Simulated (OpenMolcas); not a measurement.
# Nd²⁺ among point charges: CASSCF levels and susceptibility

Aim: the splitting of the states of Nd²⁺ in the field of 3 point charges, its lowest levels with spin-orbit coupling and its magnetic susceptibility.

Program: OpenMolcas 26.06. Level of theory: state-averaged CASSCF, spin-orbit coupling by RASSI with atomic mean-field integrals. These are calculated values, not measurements, unless marked.

### Step 1. What is computed

| Item | Value |
| --- | --- |
| Species | Nd²⁺ (neodymium, Z = 60, 58 electrons) |
| Basis | ANO-RCC-VDZP [7s6p4d2f1g], 68 functions |
| Scalar Hamiltonian | DKH2, point nucleus |
| Inactive shells | 1s 2s 2p 3s 3p 3d 4s 4p 4d 5s 5p |
| Active space | 4 electrons in 7 orbitals (4f) |
| Some configurations of this space | 4f4 |
| Orbitals | optimised for the highest spin of each parity, averaged over all roots |

The outer shells:

4f4
```
4f [↑ ][↑ ][↑ ][↑ ][  ][  ][  ]
```

The ion sits among 3 point charges of -1 e arranged as a planar triangle (D3h), 2.73 Å from the ion.

Each step is its own input file, run in one work folder so that later steps find the files of earlier ones. Labels, J, g values, rates, χT and fits are worked out afterwards by a script from the matrices that RASSI stores.

### Step 2. One- and two-electron integrals

File a.inp:

```
&GATEWAY
Coord
1

Nd 0.0 0.0 0.0
Basis=ANO-RCC-VDZP
Group=NoSym
NoMove
AngMom=0.0 0.0 0.0
AMFI
XField
3 Angstrom 0
2.730000 0.000000 0.000000 -1.000000
-1.365000 2.364249 0.000000 -1.000000
-1.365000 -2.364249 0.000000 -1.000000
&SEWARD
```

Started as:

```
OMP_NUM_THREADS=1 MOLCAS_MEM=2252 MOLCAS_PROJECT=a pymolcas a.inp > a.log
```

Log:

```text
Basis set label: ND.ANO-RCC...7S6P4D2F1G.

      Electronic valence basis set:
      ------------------
      Associated Effective Charge  60.000000 au
      Associated Actual Charge     60.000000 au
      Nuclear Model: Point charge

      Shell  nPrim  nBasis  Cartesian Spherical Contaminant
         s      25       7        X
         p      22       6        X
         d      15       4                 X
         f      11       2                 X
         g       4       1                 X
                  Relativistic Douglas-Kroll-Hess integrals:
                    - DKH order of Hamiltonian: 2
                    - DKH order of Properties : 0
                  Atomic mean-field integrals
```

### Step 3. Reference wave functions, quintets, 35 roots

File a.inp:

```
&RASSCF
FileOrb=start.orb
Symmetry=1
Spin=5
nActEl=4 0 0
Inactive=27
Ras2=7
CIRoot=35 35 1
SDav=35
CIMx=300
Iter=120 100
PrWF=0.3
OrbListing=Nothing
MaxOrb=0
>>> COPY $Project.JobIph JOB001
```

start.orb holds the contracted functions of the basis, ordered by shell, or the orbitals of the step before.

Log (excerpt; [...] marks lines left out):

```text
[...]
      Number of active orbitals                  7
[...]
      Spin quantum number                      2.0
[...]
      Active orbitals                            7
[...]
      Number of CSFs                            35
      Number of root(s) required                35
[...]
      Convergence after 13 iterations
[...]
      Natural orbitals and occupation numbers for root  1
      sym 1:   0.500014   0.499994   0.503847   0.999967   0.500014   0.499994   0.496171
      Natural orbitals and occupation numbers for root  2
      sym 1:   0.500000   0.500219   0.500000   1.000000   0.500000   0.500000   0.499781
      Natural orbitals and occupation numbers for root  3
      sym 1:   0.999926   0.508627   0.508651   0.000074   1.000000   0.491349   0.491373
::    RASSCF root number  1 Total energy:  -9616.63412894
::    RASSCF root number  2 Total energy:  -9616.63412883
::    RASSCF root number  3 Total energy:  -9616.63368052
[...]
::    RASSCF root number 27 Total energy:  -9616.53749489
::    RASSCF root number 28 Total energy:  -9616.53749489
::    RASSCF root number 29 Total energy:  -9616.53727021
::    RASSCF root number 30 Total energy:  -9616.53723929
```

### Step 4. Reference wave functions, triplets, 162 roots

File a.inp:

```
&RASSCF
FileOrb=start.orb
Symmetry=1
Spin=3
nActEl=4 0 0
Inactive=27
Ras2=7
CIRoot=162 162 1
SDav=210
CIMx=300
Iter=120 100
PrWF=0.3
OrbListing=Nothing
MaxOrb=0
CIOnly
>>> COPY $Project.JobIph JOB002
```

Log (excerpt; [...] marks lines left out):

```text
[...]
      Number of active orbitals                  7
[...]
      Spin quantum number                      1.0
[...]
      Active orbitals                            7
[...]
      Number of CSFs                           210
      Number of root(s) required               162
[...]
      Natural orbitals and occupation numbers for root  1
      sym 1:   0.537638   0.583810   0.594072   0.577163   0.594072   0.583810   0.529435
      Natural orbitals and occupation numbers for root  2
      sym 1:   0.542463   0.578296   0.596854   0.561854   0.594717   0.598176   0.527640
      Natural orbitals and occupation numbers for root  3
      sym 1:   0.595123   0.581912   0.542421   0.596269   0.596468   0.560145   0.527662
::    RASSCF root number  1 Total energy:  -9616.56172582
::    RASSCF root number  2 Total energy:  -9616.56170262
::    RASSCF root number  3 Total energy:  -9616.56170262
[...]
::    RASSCF root number 27 Total energy:  -9616.53496324
::    RASSCF root number 28 Total energy:  -9616.53496324
::    RASSCF root number 29 Total energy:  -9616.53408433
::    RASSCF root number 30 Total energy:  -9616.53403440
```

CIOnly: the orbitals of an earlier block are kept, and only the CI is solved.

### Step 5. Reference wave functions, singlets, 162 roots

File a.inp:

```
&RASSCF
FileOrb=start.orb
Symmetry=1
Spin=1
nActEl=4 0 0
Inactive=27
Ras2=7
CIRoot=162 162 1
SDav=196
CIMx=300
Iter=120 100
PrWF=0.3
OrbListing=Nothing
MaxOrb=0
CIOnly
>>> COPY $Project.JobIph JOB003
```

Started as:

```
OMP_NUM_THREADS=1 MOLCAS_MEM=2252 MOLCAS_PROJECT=a pymolcas a.inp > a.log
```

Log (excerpt; [...] marks lines left out):

```text
[...]
      Number of active orbitals                  7
[...]
      Spin quantum number                      0.0
[...]
      Active orbitals                            7
[...]
      Number of CSFs                           196
      Number of root(s) required               162
[...]
      Natural orbitals and occupation numbers for root  1
      sym 1:   0.400234   0.692926   0.416759   0.963925   0.416759   0.692926   0.416472
      Natural orbitals and occupation numbers for root  2
      sym 1:   0.212880   0.663644   0.455057   0.900064   0.736519   0.631675   0.400161
      Natural orbitals and occupation numbers for root  3
      sym 1:   0.732447   0.658494   0.380294   0.900588   0.477344   0.636302   0.214532
::    RASSCF root number  1 Total energy:  -9616.51892415
::    RASSCF root number  2 Total energy:  -9616.51885234
::    RASSCF root number  3 Total energy:  -9616.51885234
[...]
::    RASSCF root number 27 Total energy:  -9616.49376173
::    RASSCF root number 28 Total energy:  -9616.49376173
::    RASSCF root number 29 Total energy:  -9616.49290195
::    RASSCF root number 30 Total energy:  -9616.49290195
```

CIOnly: the orbitals of an earlier block are kept, and only the CI is solved.

### Step 6. State interaction with spin-orbit coupling

File a.inp:

```
&RASSI
NrOfJobIphs=3 32 106 31
1 2 3 4 5 6 7 8 9 10 11 12 13 14 15 16 17 18 19 20 21 22 23 24 25 26 27
28 29 30 31 32
1 2 3 4 5 6 7 8 9 10 11 12 13 14 15 16 17 18 19 20 21 22 23 24 25 26 27
28 29 30 31 32 33 34 35 36 37 38 39 40 41 42 43 44 45 46 47 48 49 50 51
52 53 54 55 56 57 58 59 60 61 62 63 64 65 66 67 68 69 70 71 72 73 74 75
76 77 78 79 80 81 82 83 84 85 86 87 88 89 90 91 92 93 94 95 96 97 98 99
100 101 102 103 104 105 106
1 2 3 4 5 6 7 8 9 10 11 12 13 14 15 16 17 18 19 20 21 22 23 24 25 26 27
28 29 30 31
IphNames
JOB001
JOB002
JOB003
EJob
SpinOrbit
DIPRint=1.0
SOCoupling=1000.0
Subsets=2
Property=9
'ANGMOM' 1 'ANGMOM' 2 'ANGMOM' 3 'MLTPL  1' 1 'MLTPL  1' 2 'MLTPL  1' 3
'AMFI' 1 'AMFI' 2 'AMFI' 3
SOProperty=3
'ANGMOM' 1 'ANGMOM' 2 'ANGMOM' 3
```

Log (excerpt; [...] marks lines left out):

```text
SPIN-FREE ENERGIES:
  (Shifted by EMIN (a.u.) =      -9616.6341289414)
 SF State       Relative EMIN(au)   Rel lowest level(eV)    D:o, cm**(-1)      L_eff
     1             0.0000000000        0.0000000000              0.0000         6.0
     2             0.0000001148        0.0000031230              0.0252         6.0
     3             0.0004484205        0.0122021435             98.4169         6.0
     4             0.0004484205        0.0122021435             98.4169         6.0
     5             0.0008299473        0.0225840157            182.1524         6.0
     6             0.0008299473        0.0225840157            182.1524         6.0
     7             0.0011743119        0.0319546557            257.7317         6.0
     8             0.0012294443        0.0334548838            269.8318         6.0
     9             0.0015326698        0.0417060709            336.3821         6.0
    10             0.0015326698        0.0417060709            336.3821         6.0
[...]
Eigenvalues of complex Hamiltonian:
   -----------------------------------
  (Shifted by EMIN (a.u.) =      -9616.6341289414)
 SO State       Relative EMIN(au)   Rel lowest level(eV)    D:o, cm**(-1)     J-value
     1            -0.0147820654        0.0000000000              0.0000         1.6
     2            -0.0147820654        0.0000000000              0.0000         1.6
     3            -0.0142035103        0.0157432862            126.9782         2.9
     4            -0.0141830631        0.0162996814            131.4658         2.9
     5            -0.0136903971        0.0297058069            239.5935         3.5
     6            -0.0136903971        0.0297058068            239.5935         3.5
     7            -0.0133068658        0.0401422248            323.7689         3.9
     8            -0.0133068658        0.0401422253            323.7689         3.9
     9            -0.0131594345        0.0441540356            356.1263         4.0
    10            -0.0093263597        0.1484573146           1197.3890         1.8
    11            -0.0093263597        0.1484573146           1197.3890         1.8
[...]
```

These steps: 66 s of run time, 1 thread of Arm Neoverse V2, shared host.

Spin-free states:

```
  state  degeneracy  E (cm-1)  free-ion L (%)
quintet           2         0         I (100)
     5E           2        98         I (100)
     5E           2       182         I (100)
    5A2           1       258         I (100)
    5A1           1       270         I (100)
     5E           2       336         I (100)
     5E           2       387         I (100)
    5A1           1       405         I (100)
    5A2           1     13353         F (100)
     5E           2     13363         F (100)
     5E           2     13436          F (99)
    5A1           1     13524         S (100)
    5A2           1     13737          F (99)
    5A1           1     13750          F (99)
    3A2           1     15891         K (100)
     3E           2     15896         K (100)
     3E           2     15910         K (100)
    3A1           1     15926         K (100)
    3A2           1     15949         K (100)
     3E           2     15972         K (100)
     3E           2     16009         K (100)
triplet           2     16052         K (100)
     3E           2     16099         K (100)
     3E           2     19998         H (100)
```

With spin-orbit coupling:

```json
{"E (cm-1)": "0.0", "Degeneracy": "2", "Label": "E", "2S+1": "5", "J": "4.00", "abs mJ (%)": "4 (100)", "g": "0.00 0.00 4.67"}
{"E (cm-1)": "127.0", "Degeneracy": "1", "Label": "A2", "2S+1": "5", "J": "4.00", "abs mJ (%)": "3 (100)", "g": ""}
{"E (cm-1)": "131.5", "Degeneracy": "1", "Label": "A1", "2S+1": "5", "J": "4.00", "abs mJ (%)": "3 (100)", "g": ""}
{"E (cm-1)": "239.6", "Degeneracy": "2", "Label": "E", "2S+1": "5", "J": "4.00", "abs mJ (%)": "2 (100)", "g": "0.00 0.00 2.15"}
{"E (cm-1)": "323.8", "Degeneracy": "2", "Label": "E", "2S+1": "5", "J": "4.00", "abs mJ (%)": "1 (100)", "g": "0.00 0.00 1.03"}
{"E (cm-1)": "356.1", "Degeneracy": "1", "Label": "A1", "2S+1": "5", "J": "4.00", "abs mJ (%)": "0 (100)", "g": ""}
{"E (cm-1)": "1197", "Degeneracy": "2", "Label": "E", "2S+1": "5", "J": "5.00", "abs mJ (%)": "5 (100)", "g": "0.00 0.00 8.87"}
{"E (cm-1)": "1296", "Degeneracy": "2", "Label": "E", "2S+1": "5", "J": "5.00", "abs mJ (%)": "4 (100)", "g": "0.00 0.00 7.11"}
{"E (cm-1)": "1383", "Degeneracy": "1", "Label": "A2", "2S+1": "5", "J": "5.00", "abs mJ (%)": "3 (100)", "g": ""}
{"E (cm-1)": "1387", "Degeneracy": "1", "Label": "A1", "2S+1": "5", "J": "5.00", "abs mJ (%)": "3 (100)", "g": ""}
{"E (cm-1)": "1453", "Degeneracy": "2", "Label": "E", "2S+1": "5", "J": "5.00", "abs mJ (%)": "2 (100)", "g": "0.00 0.00 3.60"}
{"E (cm-1)": "1493", "Degeneracy": "2", "Label": "E", "2S+1": "5", "J": "5.00", "abs mJ (%)": "1 (100)", "g": "0.00 0.00 1.83"}
{"E (cm-1)": "1506", "Degeneracy": "1", "Label": "A2", "2S+1": "5", "J": "5.00", "abs mJ (%)": "0 (100)", "g": ""}
{"E (cm-1)": "2524", "Degeneracy": "2", "Label": "", "2S+1": "5", "J": "6.00", "abs mJ (%)": "6 (100)", "g": "0.00 0.00 12.75"}
{"E (cm-1)": "2606", "Degeneracy": "2", "Label": "E", "2S+1": "5", "J": "6.00", "abs mJ (%)": "5 (100)", "g": "0.00 0.00 10.67"}
{"E (cm-1)": "2683", "Degeneracy": "2", "Label": "E", "2S+1": "5", "J": "6.00", "abs mJ (%)": "4 (100)", "g": "0.00 0.00 8.57"}
{"E (cm-1)": "2745", "Degeneracy": "1", "Label": "A1", "2S+1": "5", "J": "6.00", "abs mJ (%)": "3 (100)", "g": ""}
{"E (cm-1)": "2748", "Degeneracy": "1", "Label": "A2", "2S+1": "5", "J": "6.00", "abs mJ (%)": "3 (100)", "g": ""}
{"E (cm-1)": "2793", "Degeneracy": "2", "Label": "E", "2S+1": "5", "J": "6.00", "abs mJ (%)": "2 (100)", "g": "0.00 0.00 4.34"}
{"E (cm-1)": "2820", "Degeneracy": "2", "Label": "E", "2S+1": "5", "J": "6.00", "abs mJ (%)": "1 (100)", "g": "0.00 0.00 2.18"}
{"E (cm-1)": "2829", "Degeneracy": "1", "Label": "A1", "2S+1": "5", "J": "6.00", "abs mJ (%)": "0 (100)", "g": ""}
{"E (cm-1)": "3949", "Degeneracy": "2", "Label": "E", "2S+1": "5", "J": "7.00", "abs mJ (%)": "7 (100)", "g": "0.00 0.00 16.42"}
{"E (cm-1)": "4022", "Degeneracy": "2", "Label": "", "2S+1": "5", "J": "7.00", "abs mJ (%)": "6 (100)", "g": "0.00 0.00 14.13"}
{"E (cm-1)": "4091", "Degeneracy": "2", "Label": "E", "2S+1": "5", "J": "7.00", "abs mJ (%)": "5 (100)", "g": "0.00 0.00 11.82"}
```

The table of states holds 24 of 105 computed; the rest, higher up, is left out. Labels of spin-orbit levels are those of the rotation subgroup (D3 for D3h). Principal g values are given for doublets only; a zero marks a field direction without first-order Zeeman splitting.

Powder χT (cm³ K/mol): 0.69 at 2 K, 0.70 at 5 K, 0.71 at 10 K, 0.73 at 20 K, 0.80 at 50 K, 0.88 at 100 K, 0.92 at 150 K, 0.96 at 200 K, 0.99 at 250 K, 1.02 at 300 K.

Stevens parameters of the J = 4 multiplet, 356 cm⁻¹ wide (cm⁻¹): B20 = -7.271e+00, B40 = 1.282e-02, B60 = -1.310e-04, B66 = 8.826e-04.

Orbitals of the lowest block (energies include the constant potential of the surroundings):

```
shell     space  energy (hartree)  mean occupation  ⟨r²⟩ (bohr²)
   1s  inactive        -1607.1416            2.000      0.000726
   2s  inactive         -264.0802            2.000        0.0119
   2p  inactive         -236.2474            6.000       0.00957
   3s  inactive          -58.9387            2.000        0.0804
   3p  inactive          -49.9156            6.000        0.0804
   3d  inactive          -37.2034           10.000        0.0684
   4s  inactive          -12.3759            2.000         0.416
   4p  inactive           -9.3116            6.000         0.469
   4d  inactive           -4.7972           10.000         0.584
   4f      RAS2                              4.000          1.33
   5s  inactive           -1.7265            2.000          2.53
   5p  inactive           -0.8961            6.000          3.41
```

### Step 7. Outcome

```
                                            quantity                                value
                                              method                               CASSCF
                              spin-free ground state  quintet, 2-fold in its orbital part
first state of the same spin within the active space                      5E at 98.4 cm⁻¹
                                        lowest level       2-fold E, g = 0.00, 0.00, 4.67
                                          next level                           127.0 cm⁻¹
                                         χT at 300 K                       1.02 cm³ K/mol
                           effective moment at 300 K                              2.86 μB
```

The spin-free ground state (quintet) comes to 100 % from free-ion I terms and keeps the highest spin of the shell. The triplets, singlets rest on orbitals optimised for another spin in at least one step, which raises them against the optimised states. Not all states of the active space went into the spin-orbit step. High states of lower spin are left out of the spin-orbit mixing, and CASSCF puts spin-flip levels too high. Point charges carry no covalency, so the field is a model and not that of real ligands.
